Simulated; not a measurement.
# C3H11BSi: one molecule under many settings

Aim: run C3H11BSi under a spread of inputs, and see what each costs and gives.

The runs use an electronic-structure code, Gaussian basis; the settings change from run to run.

### 1 The molecule

The geometry comes from an earlier relaxation with PBE0-D4 in a triple-zeta def2 set; it is a stationary point, not always the lowest conformer.

16 atoms, charge 0, spin multiplicity 1.

Atoms are counted from 1 here; the program's logs count them from 0.

Bond lengths: C1–B2 1.558 Å, C1–H6 1.093 Å, C1–H7 1.093 Å, C1–H8 1.102 Å, B2–C3 1.559 Å, B2–H9 1.204 Å, C3–C4 1.553 Å, C3–H10 1.093 Å, C3–H11 1.094 Å, C4–Si5 1.876 Å, C4–H12 1.096 Å, C4–H13 1.096 Å, Si5–H14 1.488 Å, Si5–H15 1.488 Å, Si5–H16 1.489 Å. Angles: B2–C1–H6 113.8°, B2–C1–H7 115.0°, B2–C1–H8 105.6°, H6–C1–H7 109.7°, H6–C1–H8 105.1°, H7–C1–H8 106.8°, C1–B2–C3 122.9°, C1–B2–H9 118.9°, C3–B2–H9 118.1°, B2–C3–C4 101.7°, B2–C3–H10 114.1°, B2–C3–H11 113.9°, C4–C3–H10 109.2°, C4–C3–H11 109.3°, H10–C3–H11 108.3°, C3–C4–Si5 111.8°, C3–C4–H12 110.8°, C3–C4–H13 110.9° and more.

### 2 r2SCAN50/def2-TZVP

Set apart from the defaults: the search for lower states set to off.

Input file in.yaml:

```yaml
crystal:
  periodic: [false, false, false]
  atoms:
    - {symbol: C, position_ang: [-1.648723, 0.170702, -1.955110]}
    - {symbol: B, position_ang: [-0.417323, -0.615273, -1.413885]}
    - {symbol: C, position_ang: [-0.141644, -0.811665, 0.107935]}
    - {symbol: C, position_ang: [0.782428, 0.396643, 0.419446]}
    - {symbol: Si, position_ang: [1.310633, 0.424226, 2.219787]}
    - {symbol: H, position_ang: [-1.419467, 0.817968, -2.805563]}
    - {symbol: H, position_ang: [-2.203541, 0.734881, -1.201372]}
    - {symbol: H, position_ang: [-2.336600, -0.592191, -2.352831]}
    - {symbol: H, position_ang: [0.394129, -1.038015, -2.196602]}
    - {symbol: H, position_ang: [0.384969, -1.738464, 0.350548]}
    - {symbol: H, position_ang: [-1.038458, -0.751730, 0.732361]}
    - {symbol: H, position_ang: [1.682381, 0.369774, -0.205889]}
    - {symbol: H, position_ang: [0.277798, 1.342802, 0.192071]}
    - {symbol: H, position_ang: [2.043925, -0.828472, 2.547685]}
    - {symbol: H, position_ang: [0.110469, 0.510390, 3.095620]}
    - {symbol: H, position_ang: [2.196123, 1.585926, 2.509800]}
basis:
  gaussian: {orbitals: def2-TZVP}
hamiltonian: {xc: {name: r2SCAN50}}
scf: {lower_state_search: off}
output: {forces: true}
```

Started as:

```bash
> dft run in.yaml --threads 4 --pin off --events-out ev --progress --plain --max-ram 10444MiB
```

The program printed, shortened:

```text
Functional definition: r2SCAN50
  name "r2SCAN50"
  cite "Bursch, Neugebauer, Ehlert & Grimme, J. Chem. Phys. 156, 134105 (2022) doi:10.1063/5.0086040"
  cite "Furness, Kaplan, Ning, Perdew & Sun, J. Phys. Chem. Lett. 11, 8208 (2020) doi:10.1021/acs.jpclett.0c02405"
  cite "Furness, Kaplan, Ning, Perdew & Sun, J. Phys. Chem. Lett. 11, 9248 (2020) doi:10.1021/acs.jpclett.0c03077"
  parent r2scan
[...]
1634 factors; their error is unknown
[...]
mean field -11842.01226306 eV, -435.1859238633 hartree, gradient 4.1e-6 eV, S^2 0.000000; 0 other end points of the search recorded, 0 dependent functions left out
[...]
reference -11842.01227267 eV, -435.1859242163 hartree; 24, 24 occupied and 203, 203 virtual orbitals, 1634 factors
Total energy: -11842.01227267 eV, -435.1859242163 hartree
Atom 0 at    -1.648723     0.170702    -1.955110 Å, force    -0.177459     0.050247    -0.097541 eV/Å
Atom 1 at    -0.417323    -0.615273    -1.413885 Å, force     0.038242    -0.022361    -0.027512 eV/Å
Atom 2 at    -0.141644    -0.811665     0.107935 Å, force     0.022363    -0.009390     0.113424 eV/Å
Atom 3 at     0.782428     0.396643     0.419446 Å, force     0.046466     0.068553    -0.007987 eV/Å
Atom 4 at     1.310633     0.424226     2.219787 Å, force    -0.008104    -0.006761    -0.013345 eV/Å
Atom 5 at    -1.419467     0.817968    -2.805563 Å, force    -0.054103    -0.177188     0.249902 eV/Å
Atom 6 at    -2.203541     0.734881    -1.201372 Å, force     0.170182    -0.156567    -0.207550 eV/Å
Atom 7 at    -2.336600    -0.592191    -2.352831 Å, force     0.188577     0.198306     0.115511 eV/Å
Atom 8 at     0.394129    -1.038015    -2.196602 Å, force    -0.139159     0.072573     0.134324 eV/Å
Atom 9 at     0.384969    -1.738464     0.350548 Å, force    -0.143210     0.260912    -0.071318 eV/Å
Atom 10 at    -1.038458    -0.751730     0.732361 Å, force     0.248766    -0.010941    -0.177397 eV/Å
Atom 11 at     1.682381     0.369774    -0.205889 Å, force    -0.249966    -0.004587     0.163356 eV/Å
Atom 12 at     0.277798     1.342802     0.192071 Å, force     0.123622    -0.261638     0.054133 eV/Å
Atom 13 at     2.043925    -0.828472     2.547685 Å, force    -0.108949     0.184993    -0.050774 eV/Å
Atom 14 at     0.110469     0.510390     3.095620 Å, force     0.175835    -0.012458    -0.131478 eV/Å
Atom 15 at     2.196123     1.585926     2.509800 Å, force    -0.133103    -0.173691    -0.045749 eV/Å
Dipole moment:    -0.096456     0.036580    -0.084115 e Å
Checks for a lower state left out: stability, starts, cluster_reference, orbital_swaps, neighbouring_geometries, increment
```

Run time: 2.5 s. Hardware: 4 threads of Intel Xeon 6975P-C, shared host; peak memory 0.67 GiB.

Largest force 0.311 eV/Å, dipole 0.64 D.

### 3 SVWN5/aug-pcseg-2

This run has density fitting with cc-pVTZ-jkfit, high accuracy.

in.yaml, as its differences from that of step 2:

```diff
@@ -20,5 +20,5 @@
 basis:
-  gaussian: {orbitals: def2-TZVP}
-hamiltonian: {xc: {name: r2SCAN50}}
-scf: {lower_state_search: off}
+  gaussian: {orbitals: aug-pcseg-2, fitting: {mean_field: cc-pVTZ-jkfit}}
+hamiltonian: {xc: {name: SVWN5}}
+accuracy: high
 output: {forces: true}
```

Launched as before.

The program printed, shortened:

```text
Functional definition: SVWN5
  name "SVWN5"
  cite "Dirac, Proc. Camb. Phil. Soc. 26, 376 (1930) doi:10.1017/S0305004100016108"
  cite "Slater, Phys. Rev. 81, 385 (1951) doi:10.1103/PhysRev.81.385"
  cite "Vosko, Wilk & Nusair, Can. J. Phys. 58, 1200 (1980) doi:10.1139/p80-159"
[...]
767 factors; integrals over basis functions are off by at most 8.2e-1 eV
[...]
mean field -11774.97689233 eV, -432.7224194272 hartree, gradient 2.5e-8 eV, S^2 0.000000; 0 other end points of the search recorded, 0 dependent functions left out
[...]
reference -11774.97690222 eV, -432.7224197907 hartree; 24, 24 occupied and 463, 463 virtual orbitals, 767 factors
Total energy: -11774.97690222 eV, -432.7224197907 hartree
Atom 0 at    -1.648723     0.170702    -1.955110 Å, force     0.542173    -0.225709     0.294629 eV/Å
[...]
Atom 6 at    -2.203541     0.734881    -1.201372 Å, force    -0.149443     0.126843     0.219832 eV/Å
Atom 7 at    -2.336600    -0.592191    -2.352831 Å, force    -0.150563    -0.184915    -0.109655 eV/Å
Atom 8 at     0.394129    -1.038015    -2.196602 Å, force     0.146100    -0.057470    -0.110719 eV/Å
Atom 9 at     0.384969    -1.738464     0.350548 Å, force     0.158803    -0.245459     0.069115 eV/Å
Atom 10 at    -1.038458    -0.751730     0.732361 Å, force    -0.252327     0.038259     0.170968 eV/Å
Atom 11 at     1.682381     0.369774    -0.205889 Å, force     0.246148    -0.003458    -0.162397 eV/Å
Atom 12 at     0.277798     1.342802     0.192071 Å, force    -0.135426     0.254567    -0.057430 eV/Å
Atom 13 at     2.043925    -0.828472     2.547685 Å, force     0.063517    -0.131537     0.017627 eV/Å
Atom 14 at     0.110469     0.510390     3.095620 Å, force    -0.128018     0.001808     0.072333 eV/Å
Atom 15 at     2.196123     1.585926     2.509800 Å, force     0.086211     0.114933     0.024717 eV/Å
Dipole moment:    -0.101122     0.050883    -0.070675 e Å
```

Wall time 4.4 s (4 threads of Intel Xeon 6975P-C, shared host); peak memory 0.98 GiB.

Largest force 0.657 eV/Å, dipole 0.64 D.

### 4 HSE06/def2-SVP

in.yaml, as its differences from that of step 3:

```diff
@@ -20,5 +20,3 @@
 basis:
-  gaussian: {orbitals: aug-pcseg-2, fitting: {mean_field: cc-pVTZ-jkfit}}
-hamiltonian: {xc: {name: SVWN5}}
-accuracy: high
-output: {forces: true}
+  gaussian: {orbitals: def2-SVP}
+hamiltonian: {xc: {name: HSE06}}
```

Launched as before.

The program printed, shortened:

```text
Functional definition: HSE06
  name "HSE06"
  cite "Heyd, Scuseria & Ernzerhof, J. Chem. Phys. 118, 8207 (2003) doi:10.1063/1.1564060"
  cite "Krukau, Vydrov, Izmaylov & Scuseria, J. Chem. Phys. 125, 224106 (2006) doi:10.1063/1.2404663"
  cite "Heyd & Scuseria, J. Chem. Phys. 120, 7274 (2004) doi:10.1063/1.1668634"
  cite "Ernzerhof & Perdew, J. Chem. Phys. 109, 3313 (1998) doi:10.1063/1.476928"
  cite "Perdew, Burke & Ernzerhof, Phys. Rev. Lett. 77, 3865 (1996) doi:10.1103/PhysRevLett.77.3865"
  parent pbe
[...]
  # The whole range is PBE's own exchange, as in plane waves. The composition of these papers is wPBEh.
[...]
1462 factors; their error is unknown
123 factors; integrals over basis functions are off by at most 5.4e-7 eV
[...]
mean field -11829.95846632 eV, -434.7429550032 hartree, gradient 1.6e-5 eV, S^2 0.000000; 0 other end points of the search recorded, 0 dependent functions left out
reference -11829.95851015 eV, -434.7429566140 hartree; 24, 24 occupied and 105, 105 virtual orbitals, 1462 factors
Total energy: -11829.95851015 eV, -434.7429566140 hartree
```

It took 0.8 s on 4 threads of Intel Xeon 6975P-C, shared host.

### 5 B2GP-PLYP/6-31G

Options: the search for lower states set to off.

in.yaml, as its differences from that of step 4:

```diff
@@ -20,3 +20,5 @@
 basis:
-  gaussian: {orbitals: def2-SVP}
-hamiltonian: {xc: {name: HSE06}}
+  gaussian: {orbitals: 6-31G}
+hamiltonian: {xc: {name: B2GP-PLYP}}
+scf: {lower_state_search: off}
+output: {forces: true}
```

The command is unchanged.

The program printed, shortened:

```text
Functional definition: B2GP-PLYP
  name "B2GP-PLYP"
  cite "Karton, Tarnopolsky, Lamère, Schatz & Martin, J. Phys. Chem. A 112, 12868 (2008) doi:10.1021/jp801805p"
  cite "Becke, Phys. Rev. A 38, 3098 (1988) doi:10.1103/PhysRevA.38.3098"
  cite "Lee, Yang & Parr, Phys. Rev. B 37, 785 (1988) doi:10.1103/PhysRevB.37.785"
[...]
999 factors; integrals over basis functions are off by at most 2.2e-4 eV
[...]
mean field -11823.46829778 eV, -434.5044457089 hartree, gradient 5.3e-6 eV, S^2 0.000000; 0 other end points of the search recorded, 0 dependent functions left out
9 core orbitals not correlated: weight in the atoms' cores, before any rotation towards them, 1.000 or more for the frozen orbitals, at most 0.000 for the correlated occupied ones
reference -11823.46842335 eV, -434.5044503234 hartree; 15, 15 occupied and 47, 47 virtual orbitals, 999 factors
[...]
Atom 7 at    -2.336600    -0.592191    -2.352831 Å, force    -0.094549    -0.043529    -0.032219 eV/Å
Atom 8 at     0.394129    -1.038015    -2.196602 Å, force    -0.042473     0.008542     0.019111 eV/Å
Atom 9 at     0.384969    -1.738464     0.350548 Å, force    -0.005994    -0.079719     0.003067 eV/Å
Atom 10 at    -1.038458    -0.751730     0.732361 Å, force    -0.069014    -0.034740     0.015833 eV/Å
Atom 11 at     1.682381     0.369774    -0.205889 Å, force     0.014490    -0.013971    -0.060545 eV/Å
Atom 12 at     0.277798     1.342802     0.192071 Å, force    -0.041558     0.026001    -0.044431 eV/Å
Atom 13 at     2.043925    -0.828472     2.547685 Å, force     0.126169    -0.205488     0.062856 eV/Å
Atom 14 at     0.110469     0.510390     3.095620 Å, force    -0.196970     0.017428     0.154326 eV/Å
Atom 15 at     2.196123     1.585926     2.509800 Å, force     0.156433     0.196944     0.070932 eV/Å
Dipole moment:    -0.089850     0.044067    -0.071912 e Å
Checks for a lower state left out: starts, cluster_reference, orbital_swaps, neighbouring_geometries, increment
```

It took 1.4 s on 4 threads of Intel Xeon 6975P-C, shared host.

Largest force 0.641 eV/Å, dipole 0.59 D.

### 6 RPA/def2-TZVPP

This run has high accuracy.

in.yaml, as its differences from that of step 5:

```diff
@@ -20,5 +20,5 @@
 basis:
-  gaussian: {orbitals: 6-31G}
-hamiltonian: {xc: {name: B2GP-PLYP}}
-scf: {lower_state_search: off}
-output: {forces: true}
+  gaussian: {orbitals: def2-TZVPP}
+hamiltonian: {xc: {name: r2SCAN}}
+correlation: {method: rpa}
+accuracy: high
```

Launched as before.

The program printed, shortened:

```text
Functional definition: r2SCAN
  name "r2SCAN"
  cite "Furness, Kaplan, Ning, Perdew & Sun, J. Phys. Chem. Lett. 11, 8208 (2020) doi:10.1021/acs.jpclett.0c02405"
  cite "Furness, Kaplan, Ning, Perdew & Sun, J. Phys. Chem. Lett. 11, 9248 (2020) doi:10.1021/acs.jpclett.0c03077"
  parent r2scan
[...]
5792 factors; integrals over basis functions are off by at most 3.9e-8 eV
[...]
mean field -11842.57492866 eV, -435.2066014425 hartree, gradient 5.6e-8 eV, S^2 0.000000; 0 other end points of the search recorded, 0 dependent functions left out
9 core orbitals not correlated: weight in the atoms' cores, before any rotation towards them, 1.000 or more for the frozen orbitals, at most 0.000 for the correlated occupied ones
reference -11800.17634880 eV, -433.6484823717 hartree; 15, 15 occupied and 296, 296 virtual orbitals, 5792 factors
Total energy: -11835.70035099 eV, -434.9539653729 hartree
```

It took 32 s on 4 threads of Intel Xeon 6975P-C, shared host; peak memory 4 GiB.

(Part 1 of 2 ends here.)
